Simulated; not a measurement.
**Molecular dynamics of MgH$_{2}$SO$_{5}$**

Input file:

```yaml
accuracy: low
crystal:
  lattice:
    - [0.108796, 3.88824, 6.905902]
    - [0.108796, -3.88824, 6.905902]
    - [7.02882, 0.0, 0.0]
  atoms:
    - { symbol: Mg, position: [0.25, 0.75, 0.25] }
    - { symbol: Mg, position: [0.0, 0.5, 0.0] }
    - { symbol: H, position: [0.143, 0.059, 0.476] }
    - { symbol: H, position: [0.191, 0.107, 0.274] }
    - { symbol: H, position: [0.357, 0.441, 0.024] }
    - { symbol: H, position: [0.309, 0.393, 0.226] }
    - { symbol: S, position: [0.7202, 0.5298, 0.375] }
    - { symbol: S, position: [0.7798, 0.9702, 0.125] }
    - { symbol: O, position: [0.7584, 0.3474, 0.4784] }
    - { symbol: O, position: [0.9026, 0.4916, 0.2716] }
    - { symbol: O, position: [0.7416, 0.1526, 0.0216] }
    - { symbol: O, position: [0.5974, 0.0084, 0.2284] }
    - { symbol: O, position: [0.15905, 0.19245, 0.01525] }
    - { symbol: O, position: [0.05755, 0.09095, 0.73475] }
    - { symbol: O, position: [0.34095, 0.30755, 0.48475] }
    - { symbol: O, position: [0.44245, 0.40905, 0.76525] }
    - { symbol: O, position: [0.2384, 0.0116, 0.375] }
    - { symbol: O, position: [0.2616, 0.4884, 0.125] }
    - { symbol: Mg, position: [0.75, 0.25, 0.75] }
    - { symbol: Mg, position: [0.5, 0.0, 0.5] }
    - { symbol: H, position: [0.643, 0.559, 0.976] }
    - { symbol: H, position: [0.691, 0.607, 0.774] }
    - { symbol: H, position: [0.857, 0.941, 0.524] }
    - { symbol: H, position: [0.809, 0.893, 0.726] }
    - { symbol: S, position: [0.2202, 0.0298, 0.875] }
    - { symbol: S, position: [0.2798, 0.4702, 0.625] }
    - { symbol: O, position: [0.2584, 0.8474, 0.9784] }
    - { symbol: O, position: [0.4026, 0.9916, 0.7716] }
    - { symbol: O, position: [0.2416, 0.6526, 0.5216] }
    - { symbol: O, position: [0.0974, 0.5084, 0.7284] }
    - { symbol: O, position: [0.65905, 0.69245, 0.51525] }
    - { symbol: O, position: [0.55755, 0.59095, 0.23475] }
    - { symbol: O, position: [0.84095, 0.80755, 0.98475] }
    - { symbol: O, position: [0.94245, 0.90905, 0.26525] }
    - { symbol: O, position: [0.7384, 0.5116, 0.875] }
    - { symbol: O, position: [0.7616, 0.9884, 0.625] }
basis:
  ecutwfc: 420.0
kpoints:
  mp_grid: { grid: [1, 1, 1] }
hamiltonian:
  xc: lda
scf:
  occupations: { method: fermi_dirac, width: 0.05 }
  lower_state_search: "off"
md:
  timestep: 0.5
  n_steps: 40
  ensemble: nvt_nose_hoover
  temperature: 900.0
  initial_velocities: maxwell_boltzmann
  seed: 530061
  nose_hoover: { tau: 50.0, chain_length: 3 }
```

Launched with:

```bash
$ dft run input.yaml --threads 1 --pin off --max-ram 3072MiB --backend cpu --events-out ev --progress --plain --runs-dir out
```

It starts from an unrelaxed structure (largest force component 2.38 eV/Å).

Output, in part (step lines):

```
md step     0: t =     0.00 fs  T =   900.0 K  F+E_penalty+E_count = -22325.46930671 eV  E_kin = 4.071690 eV  conserved = -22321.39761674 eV  (9 SCF iters)
md step     1: t =     0.50 fs  T =   905.7 K  F+E_penalty+E_count = -22325.49605136 eV  E_kin = 4.097617 eV  conserved = -22321.39843390 eV  (8 SCF iters)
md step     2: t =     1.00 fs  T =   912.8 K  F+E_penalty+E_count = -22325.52980974 eV  E_kin = 4.129572 eV  conserved = -22321.40023123 eV  (8 SCF iters)
md step     3: t =     1.50 fs  T =   915.2 K  F+E_penalty+E_count = -22325.54264728 eV  E_kin = 4.140313 eV  conserved = -22321.40231068 eV  (8 SCF iters)
md step     4: t =     2.00 fs  T =   905.9 K  F+E_penalty+E_count = -22325.50230045 eV  E_kin = 4.098561 eV  conserved = -22321.40368555 eV  (8 SCF iters)
md step     5: t =     2.50 fs  T =   880.5 K  F+E_penalty+E_count = -22325.38710578 eV  E_kin = 3.983417 eV  conserved = -22321.40360183 eV  (5 SCF iters)
md step     6: t =     3.00 fs  T =   838.9 K  F+E_penalty+E_count = -22325.19732808 eV  E_kin = 3.795182 eV  conserved = -22321.40204619 eV  (4 SCF iters)
md step     7: t =     3.50 fs  T =   786.0 K  F+E_penalty+E_count = -22324.95579877 eV  E_kin = 3.556095 eV  conserved = -22321.39964221 eV  (4 SCF iters)
md step     8: t =     4.00 fs  T =   729.8 K  F+E_penalty+E_count = -22324.69891753 eV  E_kin = 3.301800 eV  conserved = -22321.39717829 eV  (3 SCF iters)
md step     9: t =     4.50 fs  T =   678.5 K  F+E_penalty+E_count = -22324.46466170 eV  E_kin = 3.069695 eV  conserved = -22321.39526124 eV  (4 SCF iters)
md step    10: t =     5.00 fs  T =   638.7 K  F+E_penalty+E_count = -22324.28294793 eV  E_kin = 2.889374 eV  conserved = -22321.39423317 eV  (7 SCF iters)
md step    11: t =     5.50 fs  T =   613.8 K  F+E_penalty+E_count = -22324.16988905 eV  E_kin = 2.776817 eV  conserved = -22321.39424140 eV  (4 SCF iters)
md step    12: t =     6.00 fs  T =   603.8 K  F+E_penalty+E_count = -22324.12525185 eV  E_kin = 2.731790 eV  conserved = -22321.39530260 eV  (4 SCF iters)
md step    13: t =     6.50 fs  T =   605.1 K  F+E_penalty+E_count = -22324.13231386 eV  E_kin = 2.737720 eV  conserved = -22321.39728248 eV  (4 SCF iters)
md step    14: t =     7.00 fs  T =   611.0 K  F+E_penalty+E_count = -22324.16042098 eV  E_kin = 2.764350 eV  conserved = -22321.39979356 eV  (4 SCF iters)
md step    15: t =     7.50 fs  T =   613.3 K  F+E_penalty+E_count = -22324.17166409 eV  E_kin = 2.774517 eV  conserved = -22321.40208961 eV  (4 SCF iters)
md step    16: t =     8.00 fs  T =   604.8 K  F+E_penalty+E_count = -22324.13287915 eV  E_kin = 2.736059 eV  conserved = -22321.40315380 eV  (4 SCF iters)
md step    17: t =     8.50 fs  T =   582.8 K  F+E_penalty+E_count = -22324.03104390 eV  E_kin = 2.636711 eV  conserved = -22321.40220312 eV  (4 SCF iters)
md step    18: t =     9.00 fs  T =   551.3 K  F+E_penalty+E_count = -22323.88415979 eV  E_kin = 2.494201 eV  conserved = -22321.39947887 eV  (4 SCF iters)
md step    19: t =     9.50 fs  T =   519.7 K  F+E_penalty+E_count = -22323.73647869 eV  E_kin = 2.351272 eV  conserved = -22321.39647668 eV  (4 SCF iters)
md step    20: t =    10.00 fs  T =   498.2 K  F+E_penalty+E_count = -22323.63580626 eV  E_kin = 2.254046 eV  conserved = -22321.39488958 eV  (8 SCF iters)
md step    21: t =    10.50 fs  T =   492.5 K  F+E_penalty+E_count = -22323.60814815 eV  E_kin = 2.227988 eV  conserved = -22321.39530308 eV  (4 SCF iters)
md step    22: t =    11.00 fs  T =   501.3 K  F+E_penalty+E_count = -22323.64786940 eV  E_kin = 2.267994 eV  conserved = -22321.39724656 eV  (4 SCF iters)
md step    23: t =    11.50 fs  T =   518.1 K  F+E_penalty+E_count = -22323.72393243 eV  E_kin = 2.343903 eV  conserved = -22321.39989473 eV  (4 SCF iters)
md step    24: t =    12.00 fs  T =   533.5 K  F+E_penalty+E_count = -22323.79311793 eV  E_kin = 2.413552 eV  conserved = -22321.40221271 eV  (4 SCF iters)
md step    25: t =    12.50 fs  T =   539.1 K  F+E_penalty+E_count = -22323.81666321 eV  E_kin = 2.439160 eV  conserved = -22321.40319063 eV  (4 SCF iters)
md step    26: t =    13.00 fs  T =   531.0 K  F+E_penalty+E_count = -22323.77593190 eV  E_kin = 2.402385 eV  conserved = -22321.40246981 eV  (4 SCF iters)
md step    27: t =    13.50 fs  T =   510.6 K  F+E_penalty+E_count = -22323.67840691 eV  E_kin = 2.310167 eV  conserved = -22321.40051357 eV  (4 SCF iters)
md step    28: t =    14.00 fs  T =   483.8 K  F+E_penalty+E_count = -22323.55143758 eV  E_kin = 2.188957 eV  conserved = -22321.39815584 eV  (4 SCF iters)
md step    29: t =    14.50 fs  T =   458.2 K  F+E_penalty+E_count = -22323.42981587 eV  E_kin = 2.072794 eV  conserved = -22321.39612413 eV  (3 SCF iters)
md step    30: t =    15.00 fs  T =   440.3 K  F+E_penalty+E_count = -22323.34428601 eV  E_kin = 1.992001 eV  conserved = -22321.39486406 eV  (8 SCF iters)
md step    31: t =    15.50 fs  T =   434.5 K  F+E_penalty+E_count = -22323.31413586 eV  E_kin = 1.965742 eV  conserved = -22321.39456929 eV  (4 SCF iters)
md step    32: t =    16.00 fs  T =   441.7 K  F+E_penalty+E_count = -22323.34377104 eV  E_kin = 1.998511 eV  conserved = -22321.39525174 eV  (4 SCF iters)
md step    33: t =    16.50 fs  T =   459.7 K  F+E_penalty+E_count = -22323.42236172 eV  E_kin = 2.079738 eV  conserved = -22321.39676039 eV  (4 SCF iters)
md step    34: t =    17.00 fs  T =   483.3 K  F+E_penalty+E_count = -22323.52634526 eV  E_kin = 2.186306 eV  conserved = -22321.39873153 eV  (4 SCF iters)
md step    35: t =    17.50 fs  T =   505.9 K  F+E_penalty+E_count = -22323.62540225 eV  E_kin = 2.288539 eV  conserved = -22321.40055336 eV  (4 SCF iters)
md step    36: t =    18.00 fs  T =   521.6 K  F+E_penalty+E_count = -22323.69208505 eV  E_kin = 2.359678 eV  conserved = -22321.40150552 eV  (4 SCF iters)
md step    37: t =    18.50 fs  T =   527.5 K  F+E_penalty+E_count = -22323.71263701 eV  E_kin = 2.386298 eV  conserved = -22321.40117394 eV  (4 SCF iters)
md step    38: t =    19.00 fs  T =   524.7 K  F+E_penalty+E_count = -22323.69289016 eV  E_kin = 2.373817 eV  conserved = -22321.39987357 eV  (4 SCF iters)
md step    39: t =    19.50 fs  T =   517.7 K  F+E_penalty+E_count = -22323.65354719 eV  E_kin = 2.341984 eV  conserved = -22321.39848461 eV  (4 SCF iters)
md step    40: t =    20.00 fs  T =   511.3 K  F+E_penalty+E_count = -22323.61748830 eV  E_kin = 2.313003 eV  conserved = -22321.39766073 eV  (8 SCF iters)
```

All steps were run. The conserved energy stayed within 0.17 meV per atom of its start (net change -0.0012 meV per atom), so the integration is sound. The mean temperature of the second half is 45 % below the set value. A run of 0.02 ps of so small a system gives no equilibrium averages. Limits of this set-up: coarse k mesh, low accuracy level.

Mean squared displacements from the first frame to the last, about the centre of mass: Mg 0.03 Å², H 0.10 Å², S 0.00 Å², O 0.03 Å².

Last frame:

```xyz
36
Lattice="0.1088 3.8882 6.9059 0.1088 -3.8882 6.9059 7.0288 0.0000 0.0000" Properties=species:S:1:pos:R:3
Mg 1.663 -2.043 7.049
Mg 0.049 -1.924 3.428
H 3.609 0.708 1.317
H 2.277 0.205 1.901
H 0.458 -0.247 5.254
H 1.898 -0.724 4.837
S 2.793 0.717 8.640
S 1.052 -0.745 12.012
O 3.579 1.496 7.715
O 2.160 1.698 9.586
O 0.324 2.560 6.369
O 1.562 2.326 4.080
O 0.248 -0.043 2.399
O 5.341 -0.289 1.093
O 3.478 0.137 4.586
O 5.492 0.171 5.842
O 2.763 0.979 1.649
O 0.972 -1.015 5.091
Mg 5.405 1.944 6.726
Mg 3.581 1.901 3.502
H 6.975 0.277 8.370
H 5.547 0.378 8.823
H 3.852 -0.487 12.394
H 5.452 -0.336 11.871
S 6.218 0.710 1.706
S 4.499 -0.750 5.214
O 6.839 -2.162 7.699
O 5.477 -2.345 9.599
O 3.626 -1.475 6.218
O 5.178 -1.600 4.264
O 3.728 -0.211 9.422
O 1.808 -0.124 7.858
O 6.941 0.037 11.429
O 2.018 0.202 12.626
O 6.318 0.924 8.601
O 4.665 -0.932 12.141
```

Run time: 7 min on 1 thread of AMD EPYC 7571 (shared host), peak memory 0.5 GiB.
